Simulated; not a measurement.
# C2H5FSi: one molecule under many settings, part 2 of 2

Gaussian basis; the settings change from run to run.

### 7 RPBE/def2-mTZVP

Set apart from the defaults: multiplicity 3, atoms shaken by 0.15 Å, density fitting with cc-pVTZ-jkfit.

in.yaml reads:

```yaml
crystal:
  periodic: [false, false, false]
  atoms:
    - {symbol: F, position_ang: [-0.663553, -0.528458, -2.087708]}
    - {symbol: Si, position_ang: [-0.424035, 0.070485, -0.857093]}
    - {symbol: C, position_ang: [1.097575, -0.000086, 0.347289]}
    - {symbol: C, position_ang: [-0.549719, -0.302265, 0.826376]}
    - {symbol: H, position_ang: [-0.846477, 1.577596, -1.402169]}
    - {symbol: H, position_ang: [1.370971, -0.799266, 0.248136]}
    - {symbol: H, position_ang: [1.447812, 1.081278, 0.978864]}
    - {symbol: H, position_ang: [-0.818321, -1.472648, 0.713372]}
    - {symbol: H, position_ang: [-0.777703, 0.164830, 1.434050]}
basis:
  gaussian: {orbitals: def2-mTZVP, fitting: {mean_field: cc-pVTZ-jkfit}}
magnetization: {spin_polarized: true, initial_magnetization: 2}
hamiltonian: {xc: {name: RPBE}}
output: {forces: true}
```

Started as:

```console
> dft run in.yaml --threads 2 --pin off --events-out ev --progress --plain --max-ram 4352MiB
```

The log of the run, shortened:

```text
Functional definition: RPBE
  name "RPBE"
  cite "Hammer, Hansen & Nørskov, Phys. Rev. B 59, 7413 (1999) doi:10.1103/PhysRevB.59.7413"
  cite "Perdew, Burke & Ernzerhof, Phys. Rev. Lett. 77, 3865 (1996) doi:10.1103/PhysRevLett.77.3865"
[...]
508 factors; integrals over basis functions are off by at most 1.9e-1 eV
[...]
mean field -12738.46403183 eV, -468.1299187287 hartree, gradient 5.3e-5 eV, S^2 2.004302; 4 other end points of the search recorded, 0 dependent functions left out
[...]
reference -12738.46407733 eV, -468.1299204007 hartree; 21, 19 occupied and 73, 75 virtual orbitals, 508 factors
Total energy: -12738.46407733 eV, -468.1299204007 hartree
Atom 0 at    -0.663553    -0.528458    -2.087708 Å, force    -3.405940    -6.670163   -13.874304 eV/Å
Atom 1 at    -0.424035     0.070485    -0.857093 Å, force     1.196065     7.902868     6.575408 eV/Å
Atom 2 at     1.097575    -0.000086     0.347289 Å, force    -8.188066    17.374292     5.924172 eV/Å
Atom 3 at    -0.549719    -0.302265     0.826376 Å, force     8.562681   -16.771849   -17.036815 eV/Å
Atom 4 at    -0.846477     1.577596    -1.402169 Å, force     0.806267    -1.084261     1.222396 eV/Å
Atom 5 at     1.370971    -0.799266     0.248136 Å, force     7.376585   -15.638045    -2.402930 eV/Å
Atom 6 at     1.447812     1.081278     0.978864 Å, force     0.148322    -2.021783    -0.586406 eV/Å
Atom 7 at    -0.818321    -1.472648     0.713372 Å, force     0.669835     2.458906     1.235165 eV/Å
Atom 8 at    -0.777703     0.164830     1.434050 Å, force    -7.165748    14.450036    18.943315 eV/Å
Dipole moment:    -0.114698    -0.151366     0.270443 e Å
```

Wall time 4.2 s (2 threads of Intel Xeon Platinum 8259CL at 2.50GHz, shared host).

Largest force 25.394 eV/Å, dipole 1.59 D, ⟨S²⟩ 2.004.

### 8 RPBE/def2-mTZVP

This run has unrestricted orbitals, atoms shaken by 0.15 Å, D4 dispersion.

in.yaml reads:

```yaml
crystal:
  periodic: [false, false, false]
  atoms:
    - {symbol: F, position_ang: [-0.827247, -0.332659, -2.381749]}
    - {symbol: Si, position_ang: [-0.355926, 0.765859, -0.775137]}
    - {symbol: C, position_ang: [0.905516, -0.034840, 0.135091]}
    - {symbol: C, position_ang: [-0.578011, -0.303622, 0.598170]}
    - {symbol: H, position_ang: [-0.797934, 1.864962, -1.345920]}
    - {symbol: H, position_ang: [1.592277, -0.840385, 0.443471]}
    - {symbol: H, position_ang: [1.588266, 1.199717, 0.609869]}
    - {symbol: H, position_ang: [-0.611905, -1.679198, 0.804352]}
    - {symbol: H, position_ang: [-1.103120, 0.014124, 1.508476]}
basis:
  gaussian: {orbitals: def2-mTZVP}
magnetization: {spin_polarized: true, initial_magnetization: 0}
hamiltonian: {xc: {name: RPBE}, dispersion: d4}
output: {forces: true}
```

The command is unchanged.

The log of the run, shortened:

```text
Functional definition: RPBE
  name "RPBE"
  cite "Hammer, Hansen & Nørskov, Phys. Rev. B 59, 7413 (1999) doi:10.1103/PhysRevB.59.7413"
  cite "Perdew, Burke & Ernzerhof, Phys. Rev. Lett. 77, 3865 (1996) doi:10.1103/PhysRevLett.77.3865"
[...]
945 factors; their error is unknown
[...]
mean field -12746.45477867 eV, -468.4235732588 hartree, gradient 4.7e-6 eV, S^2 0.000000; 0 other end points of the search recorded, 0 dependent functions left out
[...]
reference -12746.45482019 eV, -468.4235747848 hartree; 20, 20 occupied and 74, 74 virtual orbitals, 945 factors
Total energy: -12747.13550951 eV, -468.4485896557 hartree
Atom 0 at    -0.827247    -0.332659    -2.381749 Å, force     0.789593     2.028166     2.495708 eV/Å
Atom 1 at    -0.355926     0.765859    -0.775137 Å, force    -0.658670    -7.168794    -5.059201 eV/Å
Atom 2 at     0.905516    -0.034840     0.135091 Å, force     2.881496     2.857514     3.042639 eV/Å
Atom 3 at    -0.578011    -0.303622     0.598170 Å, force    -0.671956    -3.626161     3.090792 eV/Å
Atom 4 at    -0.797934     1.864962    -1.345920 Å, force    -0.992120     4.275598    -1.080792 eV/Å
Atom 5 at     1.592277    -0.840385     0.443471 Å, force     0.089268     0.518461    -1.057677 eV/Å
Atom 6 at     1.588266     1.199717     0.609869 Å, force    -1.701417    -2.775822    -0.416983 eV/Å
Atom 7 at    -0.611905    -1.679198     0.804352 Å, force    -0.390757     3.593737    -1.450027 eV/Å
Atom 8 at    -1.103120     0.014124     1.508476 Å, force     0.654562     0.297299     0.435540 eV/Å
Dipole moment:     0.216342     0.450642     0.788283 e Å
```

Wall time 2.8 s (2 threads of Intel Xeon Platinum 8259CL at 2.50GHz, shared host).

Largest force 8.799 eV/Å, dipole 4.48 D, ⟨S²⟩ 0.000.

### 9 PBE-QIDH/pcseg-2

Options: a point charge of 1.00 e beside it.

in.yaml reads:

```yaml
crystal:
  periodic: [false, false, false]
  atoms:
    - {symbol: F, position_ang: [-0.543898, -0.479230, -2.229515]}
    - {symbol: Si, position_ang: [-0.374797, 0.402272, -0.910326]}
    - {symbol: C, position_ang: [0.943733, 0.000021, 0.278034]}
    - {symbol: C, position_ang: [-0.517876, -0.387513, 0.723183]}
    - {symbol: H, position_ang: [-0.823172, 1.778135, -1.186950]}
    - {symbol: H, position_ang: [1.602404, -0.842312, 0.088674]}
    - {symbol: H, position_ang: [1.429140, 0.780073, 0.856315]}
    - {symbol: H, position_ang: [-0.706577, -1.454704, 0.791949]}
    - {symbol: H, position_ang: [-0.920457, 0.157059, 1.571637]}
basis:
  gaussian: {orbitals: pcseg-2, point_charges: [{charge: 1.00, position_ang: [4.332, -0.291, -0.165]}]}
hamiltonian: {xc: {name: PBE-QIDH}}
output: {forces: true}
```

Launched as before.

The log of the run, shortened:

```text
Functional definition: PBE-QIDH
  name "PBE-QIDH"
  cite "Brémond, Sancho-García, Pérez-Jiménez & Adamo, J. Chem. Phys. 141, 031101 (2014) doi:10.1063/1.4890314"
  cite "Perdew, Burke & Ernzerhof, Phys. Rev. Lett. 77, 3865 (1996) doi:10.1103/PhysRevLett.77.3865"
[...]
1146 factors; integrals over basis functions are off by at most 1.0e-3 eV
[...]
mean field -12734.26006584 eV, -467.9754258281 hartree, gradient 2.4e-6 eV, S^2 0.000000; 0 other end points of the search recorded, 0 dependent functions left out
8 core orbitals not correlated: weight in the atoms' cores, before any rotation towards them, 1.000 or more for the frozen orbitals, at most 0.000 for the correlated occupied ones
reference -12734.26007978 eV, -467.9754263406 hartree; 12, 12 occupied and 174, 174 virtual orbitals, 1146 factors
second order -21.24586000 eV of doubles, -0.00000000 eV of singles
[...]
Total energy: -12741.34203312 eV, -468.2356833252 hartree
Atom 0 at    -0.543898    -0.479230    -2.229515 Å, force     0.270118     0.291368     0.590959 eV/Å
Atom 1 at    -0.374797     0.402272    -0.910326 Å, force    -0.808386    -0.098179    -0.526080 eV/Å
Atom 2 at     0.943733     0.000021     0.278034 Å, force     0.593381     0.122043     0.053807 eV/Å
Atom 3 at    -0.517876    -0.387513     0.723183 Å, force     0.012478    -0.035050    -0.113287 eV/Å
Atom 4 at    -0.823172     1.778135    -1.186950 Å, force     0.190337    -0.218104     0.093106 eV/Å
Atom 5 at     1.602404    -0.842312     0.088674 Å, force    -0.119312    -0.181239     0.070427 eV/Å
Atom 6 at     1.429140     0.780073     0.856315 Å, force    -0.141900    -0.030996     0.025843 eV/Å
Atom 7 at    -0.706577    -1.454704     0.791949 Å, force     0.066204     0.216878    -0.036893 eV/Å
Atom 8 at    -0.920457     0.157059     1.571637 Å, force     0.164178    -0.085703    -0.170799 eV/Å
Dipole moment:    -0.362163     0.199945     0.199737 e Å
```

It took 15 s on 2 threads of Intel Xeon Platinum 8259CL at 2.50GHz, shared host; peak memory 0.61 GiB.

Largest force 0.969 eV/Å, dipole 2.21 D.

### 10 PBEsol/ANO-RCC-VTZP

Set apart from the defaults: multiplicity 3, D3(BJ) with three-body dispersion.

in.yaml: that of step 9 with these lines changed.

```diff
@@ -13,4 +13,5 @@
 basis:
-  gaussian: {orbitals: pcseg-2, point_charges: [{charge: 1.00, position_ang: [4.332, -0.291, -0.165]}]}
-hamiltonian: {xc: {name: PBE-QIDH}}
+  gaussian: {orbitals: ANO-RCC-VTZP}
+magnetization: {spin_polarized: true, initial_magnetization: 2}
+hamiltonian: {xc: {name: PBEsol}, dispersion: d3bjatm}
 output: {forces: true}
```

Launched as before.

The log of the run, shortened:

```text
Functional definition: PBEsol
  name "PBEsol"
  cite "Perdew et al., Phys. Rev. Lett. 100, 136406 (2008) doi:10.1103/PhysRevLett.100.136406"
  cite "Perdew, Burke & Ernzerhof, Phys. Rev. Lett. 77, 3865 (1996) doi:10.1103/PhysRevLett.77.3865"
  parent pbesol
[...]
1271 factors; their error is unknown
[...]
mean field -12725.74265385 eV, -467.6624167107 hartree, gradient 3.8e-6 eV, S^2 2.003199; 10 other end points of the search recorded, 0 dependent functions left out
[...]
reference -12725.74273782 eV, -467.6624197966 hartree; 21, 19 occupied and 173, 175 virtual orbitals, 1271 factors
Total energy: -12725.80125186 eV, -467.6645701481 hartree
Relativity: scalar
Atom 0 at    -0.543898    -0.479230    -2.229515 Å, force    -0.276134    -1.110588    -1.789061 eV/Å
Atom 1 at    -0.374797     0.402272    -0.910326 Å, force    -1.396099     1.644612    -3.265346 eV/Å
Atom 2 at     0.943733     0.000021     0.278034 Å, force    -1.652645    -1.383146     3.205617 eV/Å
Atom 3 at    -0.517876    -0.387513     0.723183 Å, force     3.484702    -0.037050     1.596493 eV/Å
Atom 4 at    -0.823172     1.778135    -1.186950 Å, force     0.093900     0.306434     0.591755 eV/Å
Atom 5 at     1.602404    -0.842312     0.088674 Å, force     0.289912    -0.385095    -0.672544 eV/Å
Atom 6 at     1.429140     0.780073     0.856315 Å, force     0.123391     0.822908     0.337419 eV/Å
Atom 7 at    -0.706577    -1.454704     0.791949 Å, force    -0.384946    -0.573147    -0.457792 eV/Å
Atom 8 at    -0.920457     0.157059     1.571637 Å, force    -0.282082     0.715074     0.453459 eV/Å
Dipole moment:     0.165317    -0.006257     0.559846 e Å
```

It took 32 s on 2 threads of Intel Xeon Platinum 8259CL at 2.50GHz, shared host; peak memory 0.77 GiB.

Largest force 3.914 eV/Å, dipole 2.80 D, ⟨S²⟩ 2.003.

### 11 All runs side by side

```csv
level,charge,multiplicity,geometry,functions,energy (eV),time
B97/def2-mTZVPP,0,1,relaxed,114,-12749.826,16 s
r2SCAN50/def2-TZVP,0,1,relaxed,160,-12748.545,21 s
HF/def2-mTZVPP,-1,2,relaxed,114,-12707.315,17 s
B2GP-PLYP/ANO-RCC-VTZP,0,1,relaxed,194,-12764.211,19 s
B2GP-PLYP/aug-pcseg-2,0,1,scaled,303,-12743.776,5.5 s
RPBE/def2-mTZVP,0,3,shaken,94,-12738.464,4.2 s
RPBE/def2-mTZVP,0,1,shaken,94,-12747.136,2.8 s
PBE-QIDH/pcseg-2,0,1,"relaxed, point charge",194,-12741.342,15 s
PBEsol/ANO-RCC-VTZP,0,3,relaxed,194,-12725.801,32 s
```

### 12 Results

What follows sums up all 2 parts.

| quantity | value |
| --- | --- |
| runs | 9 |
| quickest | RPBE/def2-mTZVP, 2.8 s |
| slowest | PBEsol/ANO-RCC-VTZP, 32 s |
| spread of total energies, same state and geometry | 15.7 eV |

**Reading.** Run time spans a factor of 11, from RPBE/def2-mTZVP to PBEsol/ANO-RCC-VTZP. The jobs differ in tasks and options as well as level. The totals spread over 16 eV; they can't be compared across methods or bases. Some of these runs are scalar-relativistic and others not, which shifts the totals of all-electron atoms past neon by eV; core potentials, where a basis has them, take the core out of the total altogether. At the PBE0-D4/def2-TZVP geometry and in the same state, runs without warnings or point charges leave forces up to 0.76 eV/Å (r2SCAN50/def2-TZVP), against 8.8 eV/Å where the atoms were moved.
